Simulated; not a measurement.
# BGeO (doublet): PBE, r2SCAN, PBE0, B3LYP, wB97M-V, B2PLYP, RPA-PBE over vertical spin and charge gaps, cc-pVTZ, part 2 of 3

Gaussian basis; cc-pVTZ, all electrons in the functionals, frozen cores in the correlation of double hybrids and RPA. Earlier steps stand in the parts before.

### 12 PBE0, charge 1, singlet

in.yaml

```yaml
crystal:
  periodic: [false, false, false]
  atoms:
    - {symbol: B, position_ang: [0.000000, 0.000000, -1.463800]}
    - {symbol: O, position_ang: [0.000000, 0.000000, -0.181300]}
    - {symbol: Ge, position_ang: [0.000000, 0.000000, 1.645100]}
basis:
  gaussian: {orbitals: cc-pVTZ}
total_charge: 1
hamiltonian: {xc: {name: PBE0}}
output: {forces: true, orbitals: {seedname: orbitals}}
```

Run with:

```bash
$ dft run in.yaml --threads 1 --pin off --events-out ev --progress --plain --max-ram 2816MiB --backend cpu
```

The program printed, cut to the lines that bear on the results:

```text
Functional definition: PBE0
  name "PBE0"
  cite "Adamo & Barone, J. Chem. Phys. 110, 6158 (1999) doi:10.1063/1.478522"
  cite "Perdew, Burke & Ernzerhof, Phys. Rev. Lett. 77, 3865 (1996) doi:10.1103/PhysRevLett.77.3865"
  parent pbe
[...]
793 factors; their error is unknown
[...]
mean field -59223.50906249 eV, -2176.4238149104 hartree, gradient 6.8e-6 eV, S^2 0.000000; 5 other end points of the search recorded, 0 dependent functions left out
[...]
reference -59223.50908842 eV, -2176.4238158632 hartree; 22, 22 occupied and 81, 81 virtual orbitals, 793 factors
Total energy: -59223.50908842 eV, -2176.4238158632 hartree
Atom 0 at     0.000000     0.000000    -1.463800 Å, force    -0.000000     0.000000    -2.713284 eV/Å
Atom 1 at     0.000000     0.000000    -0.181300 Å, force    -0.000000    -0.000000     4.973589 eV/Å
Atom 2 at     0.000000     0.000000     1.645100 Å, force     0.000000    -0.000000    -2.260306 eV/Å
Dipole moment:     0.000000     0.000000     1.042515 e Å
```

It took 6.5 s on 1 thread of AMD EPYC 7R13, shared host.

From charge 0, doublet: +184.9 kcal/mol.

Orbitals, density, ELF and potential are computed afterwards from the orbital file.

Frontier orbitals at PBE0/cc-pVTZ, with the share of their density that lies nearest to each atom:

| orbital | energy (eV) | lies on |
| --- | --- | --- |
| HOMO-1 | -17.95 | O2 88 %; B1 7 % |
| HOMO | -11.39 | B1 90 %; O2 7 % |
| LUMO | -10.23 | Ge3 88 %; O2 10 % |

ELF in a plane through or near 3 of the atoms.

Ten even steps from ' ' (0.00) to '@' (1.00):
```
                                                        
              ....                                      
        ..--++++==::                  ..::::..          
        ==##%%%%##==..    ....      ::==++****==        
      ..**@@@@@@%%++::..........  ..--++######**..      
      ==@@@@@@@@@@**--::------::..::==**##%%@@%%++..    
    ::##@@@@@@@@@@**----++****==::::::--++##@@@@##--    
    ==@@@@@@@@@@%%++--**##%%##**--....::::++%%@@@@++    
  ..**@@@@@@@@@@==..::%%####%%##--::****----##@@@@##..  
  ..**@@@@@@@@@@::%%==%%==..**%%--++**==++--**@@@@##..  
  ..**@@@@@@@@@@::@@==%%==..**%%--++**==++--**@@@@##..  
  ..**@@@@@@@@@@--  ::%%####%%##--::****==--##@@@@##..  
    ==%%@@@@@@@@%%==--**##%%##**--..::::::++%%@@@@++    
    ::##@@@@@@@@@@**----++****==::::::--++##@@@@##--    
      ==@@@@@@@@@@**--::------::..::==**##%%@@%%++..    
      ..##@@@@@@%%++::..........  ..--++######**..      
        ==##%%%%##==..    ....      ::==++****==        
        ..::==++==::                  ..::::..          
              ....                                      
                                                        
```
The map spans 8.5 Å across and 5.2 Å up, centred on the molecule. Atoms in the plane (x, y in Å): B1 (-1.5, 0.0), O2 (-0.2, 0.0), Ge3 (1.6, 0.0).

log10 of the density (e/Å³) in the same plane.

Ten even steps from ' ' (-4.0) to '@' (2.1):
```
          ..................      ..........            
        ......::::::::::............::::::......        
      ..::::::::::::::::::::::::::::::::::::::::..      
    ....::------------------------------------::::..    
  ....::::------====----------------======------::....  
  ....::----==================================--::::..  
....::::--====++++++++++++++++++++++++++++++====--::....
....::--====++++++++++**********++********++++==--::::..
..::::--==++++**********######****##%%%%##**++++==--::..
..::::--==++++**##%%######%%##****##@@@@%%**++++==--::..
..::::--==++++**##%%####%%%%##****%%@@@@%%##++++==--::..
..::::--==++++**********######****##%%%%##**++++==--::..
....::--====++++++++++**********++********++++==--::::..
....::::--====++++++++++++++++++++++++++++++====--::....
  ....::----==================================--::::..  
  ....::::------====----------------======------::....  
    ....::------------------------------------::::..    
      ..::::::::::::::::::::::::::::::::::::::::..      
        ......::::::::::..............::........        
            ..............          ......              
```
The map spans 8.5 Å across and 5.2 Å up, centred on the molecule. Atoms in the plane (x, y in Å): B1 (-1.5, 0.0), O2 (-0.2, 0.0), Ge3 (1.6, 0.0).

On the surface of density 0.002 e/bohr³ the electrostatic potential runs from 1.96 V near B1 to 9.30 V near Ge3.

### 13 PBE0, charge 1, triplet

Changes to in.yaml since step 12:

```diff
@@ -9,2 +9,3 @@
 total_charge: 1
+magnetization: {spin_polarized: true, initial_magnetization: 2}
 hamiltonian: {xc: {name: PBE0}}
```

Run with:

```bash
$ dft run in.yaml --threads 2 --pin off --events-out ev --progress --plain --max-ram 16896MiB --backend cuda --devices 0, --max-vram 18GiB
```

The program printed, cut to the lines that bear on the results:

```text
Functional definition: PBE0
  name "PBE0"
  cite "Adamo & Barone, J. Chem. Phys. 110, 6158 (1999) doi:10.1063/1.478522"
  cite "Perdew, Burke & Ernzerhof, Phys. Rev. Lett. 77, 3865 (1996) doi:10.1103/PhysRevLett.77.3865"
  parent pbe
[...]
793 factors; their error is unknown
[...]
mean field -59222.95413662 eV, -2176.4034217605 hartree, gradient 6.0e-5 eV, S^2 2.016318; 0 other end points of the search recorded, 0 dependent functions left out
[...]
reference -59222.95416746 eV, -2176.4034228940 hartree; 23, 21 occupied and 80, 82 virtual orbitals, 793 factors
Total energy: -59222.95416746 eV, -2176.4034228940 hartree
Atom 0 at     0.000000     0.000000    -1.463800 Å, force    -0.000000     0.000000     2.915194 eV/Å
Atom 1 at     0.000000     0.000000    -0.181300 Å, force     0.000000    -0.000000    -4.328371 eV/Å
Atom 2 at     0.000000     0.000000     1.645100 Å, force     0.000000    -0.000000     1.413177 eV/Å
Dipole moment:     0.000000     0.000000    -0.843692 e Å
```

It took 2.3 s on 1 × H100 (card shared with other runs) with 2 threads of AMD EPYC 7R13, shared host; peak host memory 0.82 GiB.

From the report: ⟨S²⟩ of the determinant 2.016 (pure triplet: 2.00).

From charge 0, doublet: +197.7 kcal/mol.

The fields below are evaluated on a grid from the run's orbitals.

Frontier orbitals at PBE0/cc-pVTZ (alpha spin), with the share of their density that lies nearest to each atom:

| orbital | energy (eV) | lies on |
| --- | --- | --- |
| HOMO | -10.74 | Ge3 76 %; B1 15 %; O2 9 % |
| LUMO | -8.73 | Ge3 68 %; B1 22 %; O2 9 % |

ELF in a plane through or near 3 of the atoms.

Values, 10 rows by 14 columns:
```
0.00 0.00 0.00 0.00 0.00 0.00 0.00 0.00 0.03 0.23 0.21 0.06 0.00 0.00
0.00 0.00 0.01 0.07 0.10 0.03 0.01 0.01 0.17 0.89 0.92 0.71 0.07 0.00
0.00 0.00 0.14 0.53 0.45 0.20 0.11 0.06 0.25 0.93 0.96 0.91 0.29 0.00
0.00 0.01 0.69 0.92 0.80 0.51 0.60 0.51 0.26 0.51 0.68 0.88 0.50 0.02
0.00 0.07 0.89 0.96 0.27 0.34 0.76 0.82 0.29 0.62 0.38 0.59 0.53 0.03
0.00 0.09 0.91 0.97 0.25 0.48 0.45 0.66 0.30 0.63 0.59 0.49 0.54 0.03
0.00 0.04 0.83 0.95 0.72 0.52 0.78 0.77 0.26 0.25 0.30 0.76 0.52 0.02
0.00 0.00 0.42 0.80 0.69 0.37 0.32 0.20 0.27 0.87 0.93 0.91 0.43 0.01
0.00 0.00 0.06 0.35 0.31 0.12 0.05 0.03 0.22 0.93 0.96 0.89 0.21 0.00
0.00 0.00 0.00 0.01 0.01 0.00 0.00 0.00 0.10 0.69 0.68 0.31 0.01 0.00
```
The map spans 8.5 Å across and 5.2 Å up, centred on the molecule. Atoms in the plane (x, y in Å): B1 (-1.5, 0.0), O2 (-0.2, 0.0), Ge3 (1.6, 0.0).

On the surface of density 0.002 e/bohr³ the electrostatic potential runs from 4.71 to 7.67 V.

The spin density lies nearest to B1 54 %; Ge3 37 %; O2 9 % (both signs).

### 14 B3LYP, charge 0, doublet

in.yaml

```yaml
crystal:
  periodic: [false, false, false]
  atoms:
    - {symbol: B, position_ang: [0.000000, 0.000000, -1.463800]}
    - {symbol: O, position_ang: [0.000000, 0.000000, -0.181300]}
    - {symbol: Ge, position_ang: [0.000000, 0.000000, 1.645100]}
basis:
  gaussian: {orbitals: cc-pVTZ}
magnetization: {spin_polarized: true, initial_magnetization: 1}
hamiltonian: {xc: {name: B3LYP}}
```

Launched as before.

The program printed, cut to the lines that bear on the results:

```text
Functional definition: B3LYP
  name "B3LYP"
  cite "Stephens, Devlin, Chabalowski & Frisch, J. Phys. Chem. 98, 11623 (1994) doi:10.1021/j100096a001"
  cite "Becke, Phys. Rev. A 38, 3098 (1988) doi:10.1103/PhysRevA.38.3098"
  cite "Lee, Yang & Parr, Phys. Rev. B 37, 785 (1988) doi:10.1103/PhysRevB.37.785"
  cite "Vosko, Wilk & Nusair, Can. J. Phys. 58, 1200 (1980) doi:10.1139/p80-159"
[...]
793 factors; their error is unknown
[...]
mean field -59243.38979776 eV, -2177.1544184559 hartree, gradient 2.2e-5 eV, S^2 0.752773; 2 other end points of the search recorded, 0 dependent functions left out
reference -59243.38999330 eV, -2177.1544256419 hartree; 23, 22 occupied and 80, 81 virtual orbitals, 793 factors
Total energy: -59243.38999330 eV, -2177.1544256419 hartree
```

Run time: 2.6 s. Hardware: 1 × H100 (card shared with other runs) with 2 threads of AMD EPYC 7R13, shared host; peak host memory 0.8 GiB.

From the report: ⟨S²⟩ of the determinant 0.753 (pure doublet: 0.75).

### 15 B3LYP, charge 0, quartet

Changes to in.yaml since step 14:

```diff
@@ -8,3 +8,3 @@
   gaussian: {orbitals: cc-pVTZ}
-magnetization: {spin_polarized: true, initial_magnetization: 1}
+magnetization: {spin_polarized: true, initial_magnetization: 3}
 hamiltonian: {xc: {name: B3LYP}}
```

Same command.

The program printed, cut to the lines that bear on the results:

```text
Functional definition: B3LYP
  name "B3LYP"
  cite "Stephens, Devlin, Chabalowski & Frisch, J. Phys. Chem. 98, 11623 (1994) doi:10.1021/j100096a001"
  cite "Becke, Phys. Rev. A 38, 3098 (1988) doi:10.1103/PhysRevA.38.3098"
  cite "Lee, Yang & Parr, Phys. Rev. B 37, 785 (1988) doi:10.1103/PhysRevB.37.785"
  cite "Vosko, Wilk & Nusair, Can. J. Phys. 58, 1200 (1980) doi:10.1139/p80-159"
[...]
793 factors; their error is unknown
[...]
mean field -59241.28479489 eV, -2177.0770610270 hartree, gradient 3.4e-5 eV, S^2 3.768691; 1 other end points of the search recorded, 0 dependent functions left out
reference -59241.28500070 eV, -2177.0770685904 hartree; 24, 21 occupied and 79, 82 virtual orbitals, 793 factors
Total energy: -59241.28500070 eV, -2177.0770685904 hartree
```

Wall time 2.5 s (1 × H100 (card shared with other runs) with 2 threads of AMD EPYC 7R13, shared host); peak host memory 0.81 GiB.

From the report: ⟨S²⟩ of the determinant 3.769 (pure quartet: 3.75).

From charge 0, doublet: +48.5 kcal/mol.

### 16 B3LYP, charge 1, singlet

Changes to in.yaml since step 15:

```diff
@@ -8,3 +8,3 @@
   gaussian: {orbitals: cc-pVTZ}
-magnetization: {spin_polarized: true, initial_magnetization: 3}
+total_charge: 1
 hamiltonian: {xc: {name: B3LYP}}
```

Run with:

```bash
$ dft run in.yaml --threads 1 --pin off --events-out ev --progress --plain --max-ram 2816MiB --backend cpu
```

The program printed, cut to the lines that bear on the results:

```text
Functional definition: B3LYP
  name "B3LYP"
  cite "Stephens, Devlin, Chabalowski & Frisch, J. Phys. Chem. 98, 11623 (1994) doi:10.1021/j100096a001"
  cite "Becke, Phys. Rev. A 38, 3098 (1988) doi:10.1103/PhysRevA.38.3098"
  cite "Lee, Yang & Parr, Phys. Rev. B 37, 785 (1988) doi:10.1103/PhysRevB.37.785"
  cite "Vosko, Wilk & Nusair, Can. J. Phys. 58, 1200 (1980) doi:10.1139/p80-159"
[...]
793 factors; their error is unknown
[...]
mean field -59235.40551425 eV, -2176.8610014487 hartree, gradient 2.0e-5 eV, S^2 0.000000; 11 other end points of the search recorded, 0 dependent functions left out
reference -59235.40571822 eV, -2176.8610089447 hartree; 22, 22 occupied and 81, 81 virtual orbitals, 793 factors
Total energy: -59235.40571822 eV, -2176.8610089447 hartree
```

Wall time 14 s (1 thread of AMD EPYC 7R13, shared host).

From charge 0, doublet: +184.1 kcal/mol.

### 17 B3LYP, charge 1, triplet

Changes to in.yaml since step 16:

```diff
@@ -9,2 +9,3 @@
 total_charge: 1
+magnetization: {spin_polarized: true, initial_magnetization: 2}
 hamiltonian: {xc: {name: B3LYP}}
```

Run with:

```bash
$ dft run in.yaml --threads 2 --pin off --events-out ev --progress --plain --max-ram 16896MiB --backend cuda --devices 0, --max-vram 18GiB
```

The program printed, cut to the lines that bear on the results:

```text
Functional definition: B3LYP
  name "B3LYP"
  cite "Stephens, Devlin, Chabalowski & Frisch, J. Phys. Chem. 98, 11623 (1994) doi:10.1021/j100096a001"
  cite "Becke, Phys. Rev. A 38, 3098 (1988) doi:10.1103/PhysRevA.38.3098"
  cite "Lee, Yang & Parr, Phys. Rev. B 37, 785 (1988) doi:10.1103/PhysRevB.37.785"
  cite "Vosko, Wilk & Nusair, Can. J. Phys. 58, 1200 (1980) doi:10.1139/p80-159"
[...]
793 factors; their error is unknown
[...]
mean field -59234.67558680 eV, -2176.8341771097 hartree, gradient 8.3e-5 eV, S^2 2.010605; 1 other end points of the search recorded, 0 dependent functions left out
reference -59234.67580209 eV, -2176.8341850215 hartree; 23, 21 occupied and 80, 82 virtual orbitals, 793 factors
Total energy: -59234.67580209 eV, -2176.8341850215 hartree
```

It took 3.6 s on 1 × H100 (card shared with other runs) with 2 threads of AMD EPYC 7R13, shared host; peak host memory 0.8 GiB.

From the report: ⟨S²⟩ of the determinant 2.011 (pure triplet: 2.00).

From charge 0, doublet: +201.0 kcal/mol.

### 18 wB97M-V, charge 0, doublet

Changes to in.yaml since step 17:

```diff
@@ -8,4 +8,4 @@
   gaussian: {orbitals: cc-pVTZ}
-total_charge: 1
-magnetization: {spin_polarized: true, initial_magnetization: 2}
-hamiltonian: {xc: {name: B3LYP}}
+magnetization: {spin_polarized: true, initial_magnetization: 1}
+hamiltonian: {xc: {name: wB97M-V}}
+output: {orbitals: {seedname: orbitals}}
```

The command is unchanged.

The program printed, cut to the lines that bear on the results:

```text
Functional definition: wB97M-V
  name "wB97M-V"
  cite "Mardirossian & Head-Gordon, J. Chem. Phys. 144, 214110 (2016) doi:10.1063/1.4952647"
  cite "Becke, J. Chem. Phys. 107, 8554 (1997) doi:10.1063/1.475007"
  cite "Vydrov & Van Voorhis, J. Chem. Phys. 133, 244103 (2010) doi:10.1063/1.3521275"
  # Of w^i u^j: cxij and so on, Table III.
[...]
  gx(w, u) = 1 - cx + cx01*u + cx10*w
[...]
      + integral(e_c_pw_mod_opposite_spin*gos(b97_w_opposite, b97_u_opposite)) + vv10(b, c)
786 factors; their error is unknown
136 factors; integrals over basis functions are off by at most 1.2e-4 eV
[...]
mean field -59238.36539742 eV, -2176.9697751490 hartree, gradient 1.3e-5 eV, S^2 0.752844; 0 other end points of the search recorded, 0 dependent functions left out
reference -59238.36543240 eV, -2176.9697764344 hartree; 23, 22 occupied and 80, 81 virtual orbitals, 786 factors
Total energy: -59238.36543240 eV, -2176.9697764344 hartree
```

Wall time 4 s (1 × H100 (card shared with other runs) with 2 threads of AMD EPYC 7R13, shared host); peak host memory 0.87 GiB.

From the report: ⟨S²⟩ of the determinant 0.753 (pure doublet: 0.75).

### 19 wB97M-V, charge 0, quartet

Changes to in.yaml since step 18:

```diff
@@ -8,4 +8,4 @@
   gaussian: {orbitals: cc-pVTZ}
-magnetization: {spin_polarized: true, initial_magnetization: 1}
+magnetization: {spin_polarized: true, initial_magnetization: 3}
 hamiltonian: {xc: {name: wB97M-V}}
-output: {orbitals: {seedname: orbitals}}
+output: {forces: true, orbitals: {seedname: orbitals}}
```

Same command.

The program printed:

```text
Functional definition: wB97M-V
  name "wB97M-V"
  cite "Mardirossian & Head-Gordon, J. Chem. Phys. 144, 214110 (2016) doi:10.1063/1.4952647"
  cite "Becke, J. Chem. Phys. 107, 8554 (1997) doi:10.1063/1.475007"
  cite "Vydrov & Van Voorhis, J. Chem. Phys. 133, 244103 (2010) doi:10.1063/1.3521275"
  # Of w^i u^j: cxij and so on, Table III.
  parameter omega = 0.3/bohr
  parameter cx = 0.15
  parameter cx01 = 1.007
  parameter cx10 = 0.259
  parameter css00 = 0.443
  parameter css04 = -1.437
  parameter css10 = -4.535
  parameter css20 = -3.390
  parameter css43 = 4.278
  parameter cos00 = 1.000
  parameter cos10 = 1.358
  parameter cos20 = 2.924
  parameter cos21 = -8.812
  parameter cos60 = -1.390
  parameter cos61 = 9.142
  parameter b = 6.0
  parameter c = 0.01
  gx(w, u) = 1 - cx + cx01*u + cx10*w
  gss(w, u) = css00 + css04*u^4 + css10*w + css20*w^2 + css43*w^4*u^3
  gos(w, u) = cos00 + cos10*w + (cos20 + cos21*u)*w^2 + (cos60 + cos61*u)*w^6
  exchange = spin_sum(e_x_unif_sr(omega)*gx(b97_w, b97_u_x)) + cx*exact_x_sr(omega) + exact_x_lr(omega)
  correlation = spin_sum(e_c_pw_mod_same_spin*gss(b97_w, b97_u_same))
      + integral(e_c_pw_mod_opposite_spin*gos(b97_w_opposite, b97_u_opposite)) + vv10(b, c)
786 factors; their error is unknown
136 factors; integrals over basis functions are off by at most 1.2e-4 eV
mean field evaluation 1: about -59231.0256 eV, gradient 3.2e1 eV
mean field evaluation 2: about -59222.7122 eV, gradient 6.0e1 eV
mean field evaluation 4: about -59235.4758 eV, gradient 1.9e0 eV
mean field evaluation 8: about -59235.6559 eV, gradient 1.7e-1 eV
mean field evaluation 16: about -59235.7800 eV, gradient 1.3e-3 eV
mean field -59235.78004727 eV, -2176.8747652835 hartree, gradient 2.2e-5 eV, S^2 3.775992; 1 other end points of the search recorded, 0 dependent functions left out
the calculation of the forces begins
reference -59235.78008180 eV, -2176.8747665524 hartree; 24, 21 occupied and 79, 82 virtual orbitals, 786 factors
Total energy: -59235.78008180 eV, -2176.8747665524 hartree
Atom 0 at     0.000000     0.000000    -1.463800 Å, force     0.000000     0.000000     3.145097 eV/Å
Atom 1 at     0.000000     0.000000    -0.181300 Å, force    -0.000000     0.000000    -4.979382 eV/Å
Atom 2 at     0.000000     0.000000     1.645100 Å, force     0.000000    -0.000000     1.834285 eV/Å
Dipole moment:     0.000000     0.000000    -0.753181 e Å
```

Wall time 6.5 s (1 × H100 (card shared with other runs) with 2 threads of AMD EPYC 7R13, shared host); peak host memory 0.88 GiB.

From the report: ⟨S²⟩ of the determinant 3.776 (pure quartet: 3.75).

From charge 0, doublet: +59.6 kcal/mol.

### 20 wB97M-V, charge 1, singlet

Changes to in.yaml since step 19:

```diff
@@ -8,3 +8,3 @@
   gaussian: {orbitals: cc-pVTZ}
-magnetization: {spin_polarized: true, initial_magnetization: 3}
+total_charge: 1
 hamiltonian: {xc: {name: wB97M-V}}
```

Run with:

```bash
$ dft run in.yaml --threads 1 --pin off --events-out ev --progress --plain --max-ram 2816MiB --backend cpu
```

The program printed, cut to the lines that bear on the results:

```text
Functional definition: wB97M-V
  name "wB97M-V"
  cite "Mardirossian & Head-Gordon, J. Chem. Phys. 144, 214110 (2016) doi:10.1063/1.4952647"
  cite "Becke, J. Chem. Phys. 107, 8554 (1997) doi:10.1063/1.475007"
  cite "Vydrov & Van Voorhis, J. Chem. Phys. 133, 244103 (2010) doi:10.1063/1.3521275"
  # Of w^i u^j: cxij and so on, Table III.
[...]
  gx(w, u) = 1 - cx + cx01*u + cx10*w
[...]
reference -59230.47179456 eV, -2176.6796905944 hartree; 22, 22 occupied and 81, 81 virtual orbitals, 786 factors
Total energy: -59230.47179456 eV, -2176.6796905944 hartree
Atom 0 at     0.000000     0.000000    -1.463800 Å, force     0.000000     0.000000    -2.839509 eV/Å
Atom 1 at     0.000000     0.000000    -0.181300 Å, force    -0.000000    -0.000000     5.359185 eV/Å
Atom 2 at     0.000000     0.000000     1.645100 Å, force     0.000000    -0.000000    -2.519676 eV/Å
Dipole moment:     0.000000     0.000000     1.092609 e Å
```

Wall time 8.5 s (1 thread of AMD EPYC 7R13, shared host); peak memory 0.27 GiB.

From charge 0, doublet: +182.0 kcal/mol.

### 21 wB97M-V, charge 1, triplet

Changes to in.yaml since step 20:

```diff
@@ -9,2 +9,3 @@
 total_charge: 1
+magnetization: {spin_polarized: true, initial_magnetization: 2}
 hamiltonian: {xc: {name: wB97M-V}}
```

Run with:

```bash
$ dft run in.yaml --threads 2 --pin off --events-out ev --progress --plain --max-ram 16896MiB --backend cuda --devices 0, --max-vram 18GiB
```

The program printed:

```text
Functional definition: wB97M-V
  name "wB97M-V"
  cite "Mardirossian & Head-Gordon, J. Chem. Phys. 144, 214110 (2016) doi:10.1063/1.4952647"
  cite "Becke, J. Chem. Phys. 107, 8554 (1997) doi:10.1063/1.475007"
  cite "Vydrov & Van Voorhis, J. Chem. Phys. 133, 244103 (2010) doi:10.1063/1.3521275"
  # Of w^i u^j: cxij and so on, Table III.
  parameter omega = 0.3/bohr
  parameter cx = 0.15
  parameter cx01 = 1.007
  parameter cx10 = 0.259
  parameter css00 = 0.443
  parameter css04 = -1.437
  parameter css10 = -4.535
  parameter css20 = -3.390
  parameter css43 = 4.278
  parameter cos00 = 1.000
  parameter cos10 = 1.358
  parameter cos20 = 2.924
  parameter cos21 = -8.812
  parameter cos60 = -1.390
  parameter cos61 = 9.142
  parameter b = 6.0
  parameter c = 0.01
  gx(w, u) = 1 - cx + cx01*u + cx10*w
  gss(w, u) = css00 + css04*u^4 + css10*w + css20*w^2 + css43*w^4*u^3
  gos(w, u) = cos00 + cos10*w + (cos20 + cos21*u)*w^2 + (cos60 + cos61*u)*w^6
  exchange = spin_sum(e_x_unif_sr(omega)*gx(b97_w, b97_u_x)) + cx*exact_x_sr(omega) + exact_x_lr(omega)
  correlation = spin_sum(e_c_pw_mod_same_spin*gss(b97_w, b97_u_same))
      + integral(e_c_pw_mod_opposite_spin*gos(b97_w_opposite, b97_u_opposite)) + vv10(b, c)
786 factors; their error is unknown
136 factors; integrals over basis functions are off by at most 1.2e-4 eV
mean field evaluation 1: about -59214.5840 eV, gradient 6.7e1 eV
mean field evaluation 2: about -59185.7504 eV, gradient 1.1e2 eV
mean field evaluation 4: about -59229.3187 eV, gradient 2.5e0 eV
mean field evaluation 8: about -59229.3627 eV, gradient 1.3e-1 eV
mean field evaluation 16: about -59229.4861 eV, gradient 1.2e-3 eV
mean field -59229.48611871 eV, -2176.6434676750 hartree, gradient 5.9e-5 eV, S^2 2.011346; 0 other end points of the search recorded, 0 dependent functions left out
the calculation of the forces begins
reference -59229.48615837 eV, -2176.6434691326 hartree; 23, 21 occupied and 80, 82 virtual orbitals, 786 factors
Total energy: -59229.48615837 eV, -2176.6434691326 hartree
Atom 0 at     0.000000     0.000000    -1.463800 Å, force    -0.000000     0.000000     3.353217 eV/Å
Atom 1 at     0.000000     0.000000    -0.181300 Å, force    -0.000000    -0.000000    -5.353862 eV/Å
Atom 2 at     0.000000     0.000000     1.645100 Å, force     0.000000    -0.000000     2.000645 eV/Å
Dipole moment:     0.000000     0.000000    -0.975781 e Å
```

Wall time 9.5 s (1 × H100 (card shared with other runs) with 2 threads of AMD EPYC 7R13, shared host); peak host memory 0.88 GiB.

From the report: ⟨S²⟩ of the determinant 2.011 (pure triplet: 2.00).

From charge 0, doublet: +204.8 kcal/mol.

[end of part 2 of 3]
